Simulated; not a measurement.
Geometry optimisation, DFT PBE-D3(BJ), scalar-relativistic, plane waves, PAW.

input.yaml

```yaml
crystal:
  lattice:
    - [7.683438, 0.0, 0.0]
    - [0.0, 6.332933, 0.0]
    - [0.0, 0.0, 16.436035]
  atoms:
    - { symbol: Ga, position: [0.0, 0.50005447, 0.12831615] }
    - { symbol: Ga, position: [0.24999999, 5.449e-05, 0.06084192] }
    - { symbol: P, position: [0.0, 0.87394547, 0.12831615] }
    - { symbol: P, position: [0.24999999, 0.37394549, 0.06084192] }
    - { symbol: Ga, position: [0.24999999, 0.50005447, 0.33073882] }
    - { symbol: Ga, position: [0.49999998, 5.449e-05, 0.2632646] }
    - { symbol: P, position: [0.24999999, 0.87394547, 0.33073882] }
    - { symbol: P, position: [0.0, 0.37394549, 0.2632646] }
    - { symbol: Ga, position: [0.49999998, 0.50005447, 0.12831615] }
    - { symbol: Ga, position: [0.74999998, 5.449e-05, 0.06084192] }
    - { symbol: P, position: [0.49999998, 0.87394547, 0.12831615] }
    - { symbol: P, position: [0.74999998, 0.37394549, 0.06084192] }
    - { symbol: Ga, position: [0.74999998, 0.50005447, 0.33073882] }
    - { symbol: Ga, position: [0.99999997, 5.449e-05, 0.2632646] }
    - { symbol: P, position: [0.74999998, 0.87394547, 0.33073882] }
    - { symbol: P, position: [0.49999998, 0.37394549, 0.2632646] }
    - { symbol: O, position: [0.0, 5.449e-05, 0.37941236] }
    - { symbol: H, position: [0.33333332, 0.12468482, 0.31187783] }
    - { symbol: H, position: [-0.04458695, 0.13796039, 0.40374913] }
basis:
  ecutwfc: 420.0
kpoints:
  mp_grid: { grid: [2, 3, 1] }
hamiltonian:
  xc: pbe
  dispersion: d3bj
  pseudopotentials: { kind: paw, paw: { folder: soft_1 } }
scf:
  occupations: { method: fermi_dirac, width: 0.05 }
  lower_state_search: "off"
relax:
  f_tol: 0.03
  max_steps: 60
  adjacent_minimum: "off"
  constraints: [{ sites: [1, 3, 9, 11] }]
```

Run as:

```bash
$ dft run input.yaml --threads 4 --pin off --max-ram 10240MiB --backend cpu --events-out ev --progress --plain --runs-dir out
```

**Question.** Where does it end, and by what steps?

**Answer.** It converged. The force dipped under the threshold on the way, but the program's further checks kept it going. Limits of this set-up: coarse k mesh, thin slab, slab without dipole correction, a typed lattice constant that wasn't relaxed here. After 57 steps the energy has fallen by 6.199 eV; H19 moved furthest, 3.61 Å. Parted: Ga6–H18 (1.70 → 3.03 Å), Ga14–O17 (1.91 → 4.49 Å). Joined: Ga5–O17 (3.79 → 1.83 Å).

```json
{"step": "0", "energy less start (eV)": "0.0000", "largest force component (eV/Å)": "3.108", "accepted": "yes"}
{"step": "2", "energy less start (eV)": "-1.8201", "largest force component (eV/Å)": "0.842", "accepted": "yes"}
{"step": "4", "energy less start (eV)": "-2.6132", "largest force component (eV/Å)": "0.917", "accepted": "yes"}
{"step": "6", "energy less start (eV)": "-3.1828", "largest force component (eV/Å)": "0.941", "accepted": "yes"}
{"step": "8", "energy less start (eV)": "-3.5021", "largest force component (eV/Å)": "0.542", "accepted": "yes"}
{"step": "10", "energy less start (eV)": "-3.6992", "largest force component (eV/Å)": "0.424", "accepted": "yes"}
{"step": "12", "energy less start (eV)": "-4.1339", "largest force component (eV/Å)": "0.906", "accepted": "yes"}
{"step": "14", "energy less start (eV)": "-4.4530", "largest force component (eV/Å)": "1.310", "accepted": "yes"}
{"step": "16", "energy less start (eV)": "-4.6547", "largest force component (eV/Å)": "0.828", "accepted": "yes"}
{"step": "18", "energy less start (eV)": "-4.7597", "largest force component (eV/Å)": "0.188", "accepted": "yes"}
{"step": "20", "energy less start (eV)": "-4.7695", "largest force component (eV/Å)": "0.171", "accepted": "yes"}
{"step": "22", "energy less start (eV)": "-4.7636", "largest force component (eV/Å)": "0.451", "accepted": "no"}
{"step": "24", "energy less start (eV)": "-4.7838", "largest force component (eV/Å)": "0.261", "accepted": "yes"}
{"step": "26", "energy less start (eV)": "-4.7905", "largest force component (eV/Å)": "0.125", "accepted": "yes"}
{"step": "28", "energy less start (eV)": "-4.7929", "largest force component (eV/Å)": "0.182", "accepted": "yes"}
{"step": "30", "energy less start (eV)": "-4.7958", "largest force component (eV/Å)": "0.063", "accepted": "yes"}
{"step": "32", "energy less start (eV)": "-4.8001", "largest force component (eV/Å)": "0.116", "accepted": "yes"}
{"step": "34", "energy less start (eV)": "-4.8023", "largest force component (eV/Å)": "0.060", "accepted": "yes"}
{"step": "36", "energy less start (eV)": "-4.8057", "largest force component (eV/Å)": "0.413", "accepted": "yes"}
{"step": "38", "energy less start (eV)": "-4.8486", "largest force component (eV/Å)": "0.660", "accepted": "yes"}
{"step": "40", "energy less start (eV)": "-5.0037", "largest force component (eV/Å)": "0.511", "accepted": "yes"}
{"step": "42", "energy less start (eV)": "-5.1028", "largest force component (eV/Å)": "0.374", "accepted": "yes"}
{"step": "44", "energy less start (eV)": "-5.2103", "largest force component (eV/Å)": "0.816", "accepted": "yes"}
{"step": "46", "energy less start (eV)": "-5.5510", "largest force component (eV/Å)": "0.950", "accepted": "yes"}
{"step": "48", "energy less start (eV)": "-5.9512", "largest force component (eV/Å)": "0.341", "accepted": "yes"}
{"step": "50", "energy less start (eV)": "-6.1544", "largest force component (eV/Å)": "0.311", "accepted": "yes"}
{"step": "52", "energy less start (eV)": "-6.1943", "largest force component (eV/Å)": "0.273", "accepted": "yes"}
{"step": "54", "energy less start (eV)": "-6.1985", "largest force component (eV/Å)": "0.106", "accepted": "yes"}
{"step": "56", "energy less start (eV)": "-6.1991", "largest force component (eV/Å)": "0.017", "accepted": "yes"}
{"step": "57", "energy less start (eV)": "-6.1992", "largest force component (eV/Å)": "0.012", "accepted": "yes"}
```

```xyz
19
Lattice="7.6834 0.0000 0.0000 0.0000 6.3329 0.0000 0.0000 0.0000 16.4360" Properties=species:S:1:pos:R:3
Ga 0.007 2.908 2.140
Ga 1.921 0.000 1.000
P -0.005 5.306 1.867
P 1.921 2.368 1.000
Ga 1.895 3.012 5.527
Ga 3.942 -0.180 4.151
P 1.919 5.358 5.121
P 0.025 2.166 4.382
Ga 3.835 2.907 2.145
Ga 5.763 0.000 1.000
P 3.846 5.307 1.867
P 5.763 2.368 1.000
Ga 5.758 3.243 4.940
Ga 7.578 -0.187 4.152
P 5.758 5.458 5.463
P 3.799 2.173 4.394
O 1.754 2.463 7.267
H 1.908 -0.341 6.396
H 2.490 2.788 7.811
```

Whether the end is a true minimum wasn't checked by a vibrational analysis.

The run took 6.4 min on 4 threads of AMD EPYC 7R43 64-Core Processor (Zen 3), on a shared host, peak memory 1.5 GiB.
